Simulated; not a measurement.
# LaSb: one candidate of a structure search, part 2 of 2

Where does this trial cell of LaSb go when cell and atoms are let free?

DFT PBE, scalar-relativistic, plane waves, PAW. The steps go on from the part before.

## 4. Relaxation on the finer mesh

The end of the coarse run is made exact in the group found at a tolerance of 0.06 Å and reduced to its primitive cell.

Input file input.yaml:

```yaml
crystal:
  lattice:
    - [3.5563786922, 0.0, 0.0]
    - [-1.7781893461, 3.0799142929, 0.0]
    - [0.0, 0.0, 11.8167170066]
  atoms:
    - { symbol: La, position: [0.3333333333, 0.6666666667, 0.1400419178] }
    - { symbol: La, position: [0.6666666667, 0.3333333333, 0.8599580822] }
    - { symbol: Sb, position: [0.6666666667, 0.3333333333, 0.3638351015] }
    - { symbol: Sb, position: [0.3333333333, 0.6666666667, 0.6361648985] }
basis:
  ecutwfc: 420
kpoints:
  mp_grid: { grid: [18, 18, 4] }
hamiltonian:
  xc: pbe
scf:
  occupations: { method: gaussian, width: 0.1 }
output:
  forces: true
  stress: true
  eigenvalues: true
  write_density: true
  write_potential: true
  elf: true
  volumetric_format: npy
relax:
  adjacent_minimum: "off"
  f_tol: 0.01
  max_steps: 80
  cell: { stress_tol: 0.05 }
```

The run is started by

```console
> dft run input.yaml --threads 1 --pin off --max-ram 2560MiB --backend cpu --events-out ev --progress --plain --runs-dir out
```

Standard output, cut to the lines that bear on the results:

```text
Warning: RAYON_NUM_THREADS=1 ignored (pool sized by the plan → 1); use --threads N
[...]
Pseudopotentials: kind: paw
Pseudopotential: La, paw, valence charge 11, recommended cutoff 420 eV (normal), La.paw
Pseudopotential: Sb, paw, valence charge 15, recommended cutoff 420 eV (normal), Sb.paw
Functional definition: PBE
[...]
Crystal: 4 atoms, lattice volume = 129.433 Å³
Basis set: ecut = 420 eV, 2493 PW (Γ), exchange–correlation on 48×48×160 points (8 copies of the dense FFT grid, shifted against one another)
Bands: 32, of which v1, the nominal top of the filled ones, is band 26 counted from 1 (25 counted from 0)
Symmetry: 12 space group operations
Space group: P-3m1 (ITA 164), of the structure as read, at distance tolerance 5.1e-5 Å
k-points: 138 of 1296
[...]
SCF iter   1: F=—  HF=-25469.538392 eV  |F-HF|=—  |Δ(HF+E_count)|=         —  Δρ=4.04e-3  dr2=1.96e-1  ethr=1.77e-3  ⟨swp⟩=6.1  Hψ=18056  notcnv=0
[...]
       -0.023786      -0.000000      -0.000000
       -0.000000      -0.023786      -0.000000
       -0.000000      -0.000000      -0.001597
  P = ⅓ Tr σ = -0.0164 GPa (-0.164 kbar)
--- Band table (eV; the first three rows and the last of 138) ---
[...]
--- Relaxed structure (3 steps of the walk, 3 accepted, 1 SCFs on fresh bases) ---
  F+E_penalty+E_count = -25469.52717336 eV   max|allowed force component| = 3.060e-3 eV/Å   (the final SCF, on the basis selected at the relaxed cell)
  cell:  # Å, volume = 129.8188 Å³
    - [3.5566509996846247, 6.318889743704781e-34, 7.653509678862544e-19]
    - [-1.7783254998423124, 3.080150118122204, -5.1268793442882014e-20]
    - [2.5430182162851232e-18, 1.2715091081425329e-18, 11.850170422934271]
  atoms:
    - { symbol: La, position: [0.3333333333333333, 0.6666666666666666, 0.13972100700183096] }
    - { symbol: La, position: [0.6666666666666666, 0.3333333333333333, 0.860278992998169] }
    - { symbol: Sb, position: [0.6666666666666666, 0.3333333333333333, 0.36482232774851797] }
    - { symbol: Sb, position: [0.3333333333333333, 0.6666666666666666, 0.6351776722514819] }
```

It took 3 min on 1 thread of Arm Neoverse V2, shared host; peak memory 0.71 GiB.

Step by step:

| step | E - E(step 1) (eV/cell) | largest force component (eV/Å) | pressure (GPa) | volume (Å³) |
| --- | --- | --- | --- | --- |
| 1 | 0.0000 | 0.0803 | 0.26 | 129.43 |
| 2 | -0.0009 | 0.0454 | -0.20 | 130.18 |
| 3 | -0.0016 | 0.0029 | -0.02 | 129.82 |
| 4 | -0.0017 | 0.0031 | -0.02 | 129.82 |

Step 1 is the start. Step 4 repeats the geometry before it on a plane-wave basis chosen anew for that cell, so its energy need not be comparable with the rows above.

|  | before | after | change |
| --- | --- | --- | --- |
| a (Å) | 3.556 | 3.557 | 0.0 % |
| b (Å) | 3.556 | 3.557 | 0.0 % |
| c (Å) | 11.817 | 11.850 | +0.3 % |
| volume (Å³/atom) | 32.36 | 32.45 | +0.3 % |
| shortest distance (Å) | 3.348 | 3.366 | +0.5 % |
| space group (0.01 Å) | P-3m1 | P-3m1 | same |

The run keeps the 12 symmetry operations of the start, so it could not have lowered the symmetry.

Density in a lattice plane of the grid's cell (edges 3.56 and 11.85 Å, at 0.333 of the third edge), which holds La and Sb.

Values in e/Å³, 12 rows by 6 columns:
```
 0.22  0.10  0.22  1.10  1.67  1.09
 0.35  0.11  0.35  1.60  1.48  1.60
 0.13  0.13  0.13  0.17  0.24  0.17
 0.26  0.38  0.26  0.13  0.10  0.13
 0.20  0.28  0.20  0.09  0.07  0.09
 0.06  0.06  0.06  0.09  0.11  0.09
 0.20  0.09  0.20  0.90  2.94  0.89
 0.26  0.12  0.26  1.82 10.19  1.81
 0.13  0.11  0.13  0.21  0.27  0.21
 0.35  0.62  0.35  0.14  0.12  0.14
 0.22  0.34  0.22  0.12  0.10  0.12
 0.08  0.08  0.08  0.09  0.10  0.09
```
Columns run along the first of these edges and rows up along the second, over one cell in 6 and 12 even steps from the bottom left corner. Atoms in the plane (fractional): La at (0.67, 0.86), Sb at (0.67, 0.36).

ELF in the same plane.

Values, 12 rows by 6 columns:
```
0.27 0.19 0.27 0.82 0.83 0.82
0.42 0.12 0.42 0.79 0.18 0.79
0.23 0.44 0.23 0.14 0.26 0.14
0.44 0.37 0.44 0.38 0.27 0.38
0.50 0.49 0.50 0.25 0.13 0.25
0.13 0.14 0.13 0.27 0.43 0.27
0.50 0.19 0.50 0.38 0.16 0.38
0.44 0.31 0.44 0.24 0.01 0.24
0.23 0.11 0.23 0.60 0.68 0.60
0.42 0.70 0.42 0.18 0.33 0.18
0.27 0.46 0.27 0.25 0.51 0.24
0.20 0.25 0.20 0.14 0.14 0.14
```
Columns run along the first of these edges and rows up along the second, over one cell in 6 and 12 even steps from the bottom left corner. Atoms in the plane (fractional): La at (0.67, 0.86), Sb at (0.67, 0.36).

Both are smooth fields of the valence electrons: close to the nuclei they are not physical.

Maxima of ELF outside the ion cores: 0.70 between the atoms, 2.6 Å from La; 0.68 beside Sb, off the lines to its neighbours, 1.6 Å from Sb.

## 5. Changing settings: xc_grid 2, occupations.method tetrahedron_uncorrected, dr2_threshold 1.0e-05, width left out

Input file input.yaml:

```yaml
crystal:
  lattice:
    - [3.5566509997, 0.0, 0.0]
    - [-1.7783254998, 3.0801501181, 0.0]
    - [0.0, 0.0, 11.8501704229]
  atoms:
    - { symbol: La, position: [0.3333333333, 0.6666666667, 0.139721007] }
    - { symbol: La, position: [0.6666666667, 0.3333333333, 0.860278993] }
    - { symbol: Sb, position: [0.6666666667, 0.3333333333, 0.3648223277] }
    - { symbol: Sb, position: [0.3333333333, 0.6666666667, 0.6351776723] }
basis:
  ecutwfc: 420
  xc_grid: 2
kpoints:
  mp_grid: { grid: [18, 18, 4] }
hamiltonian:
  xc: pbe
scf:
  occupations: { method: tetrahedron_uncorrected }
  convergence: { dr2_threshold: 1.0e-05 }
output:
  forces: true
  eigenvalues: true
  stress: true
```

The run is started by

```console
> dft run input.yaml --threads 1 --pin off --max-ram 2560MiB --backend cpu --events-out ev --progress --plain --runs-dir out
```

Standard output, cut to the lines that bear on the results:

```text
Warning: scf.convergence.dr2_threshold = 1e-5 eV is looser than this run's default, which is 1e-7 eV or tighter. The error in the forces grows as the threshold's square root, so leave the key out unless less accurate forces are enough
Warning: output.stress: scf.convergence.dr2_threshold = 1e-5 eV is looser than the 4e-10 eV advised for a printed stress (1e-10 eV for each atom of the cell: 4). What an SCF threshold leaves in a stress goes as its square root, and in the free energy as the threshold itself, and one [...]
Warning: RAYON_NUM_THREADS=1 ignored (pool sized by the plan → 1); use --threads N
[...]
Pseudopotentials: kind: paw
Pseudopotential: La, paw, valence charge 11, recommended cutoff 420 eV (normal), La.paw
Pseudopotential: Sb, paw, valence charge 15, recommended cutoff 420 eV (normal), Sb.paw
Functional definition: PBE
[...]
Crystal: 4 atoms, lattice volume = 129.819 Å³
Basis set: ecut = 420 eV, 2517 PW (Γ), exchange–correlation on 48×48×160 points (8 copies of the dense FFT grid, shifted against one another)
Bands: 32, of which v1, the nominal top of the filled ones, is band 26 counted from 1 (25 counted from 0)
Symmetry: 12 space group operations
Space group: P-3m1 (ITA 164), of the structure as read, at distance tolerance 5.1e-5 Å
k-points: 138 of 1296
[...]
SCF iter   1: F=—  HF=-25469.490529 eV  |F-HF|=—  |Δ(HF+E_count)|=         —  Δρ=4.07e-3  dr2=2.18e-1  ethr=1.77e-3  ⟨swp⟩=7.3  Hψ=19116  notcnv=0  defer=1
[...]
SCF iter   6: F=-25469.476799 eV  HF=-25469.476802 eV  |F-HF|=2.81e-6  |Δ(HF+E_count)|=   1.13e-6  Δρ=2.56e-5  dr2=4.19e-6  ethr=1.92e-8  ⟨swp⟩=8.6  Hψ=18120  notcnv=0
[...]
SCF converged after 6 iterations
Free energy (F): -25469.476799 eV
[...]
E sigma→0 (E₀):  -25469.476799 eV
Entropy (-TS):   -0.000019 eV (-0.005 meV/atom)
Fermi energy:    10.804260 eV
[...]
--- Forces (eV/Å), atoms counted from 1 ---
  atom   1  La    -0.00000000     0.00000000    -0.01271677
  atom   2  La     0.00000000    -0.00000000     0.01271677
  atom   3  Sb     0.00000000    -0.00000000    -0.01234254
  atom   4  Sb    -0.00000000     0.00000000     0.01234254
[...]
--- Stress (GPa, compression-positive) ---
        0.114633       0.000000      -0.000000
        0.000000       0.114633      -0.000000
        0.000000      -0.000000      -0.075242
  P = ⅓ Tr σ = 0.0513 GPa (0.513 kbar)
--- Band table (eV; the first three rows and the last of 138) ---
[...]
```

Wall time 30 s (1 thread of Arm Neoverse V2, shared host); peak memory 0.65 GiB.

```tsv
run	ending	energy change	pressure (GPa)	gap (eV)	force (eV/Å)	cycles	time
step 4	converged	0	0.0	0.00	0.00	-	3 min
variant	converged	+9.4 meV/atom (σ→0)	0.1	0.00	0.01	6	30 s
```

Changing the smearing and convergence setting moves the energy by +9.4 meV/atom (σ→0 values). The variant is not converged in its settings.

## 6. Results

This closing draws on all 2 parts. Changes of volume or cell count from the first structure of part 1.

| quantity | value |
| --- | --- |
| symmetry at the end (tolerance 0.05 Å) | space group P-3m1 (No. 164) |
| conventional cell | a = 3.557 Å, b = 3.557 Å, c = 11.850 Å, α = 90.00°, β = 90.00°, γ = 120.00° |
| volume | 32.45 Å³/atom |
| energy over the elements | -0.09 eV/atom |
| gap on the mesh | none (metal) |

What this shows: The space group P-3m1 (No. 164) is kept, and the volume per atom grows by 3.0 % from the first guess. It lies below the elements, which doesn't yet make it stable: competing phases were not computed in this session. No finished test with a distortion of lower symmetry is shown, so the end may be a saddle point. The runs treat La, Sb without spin-orbit coupling.
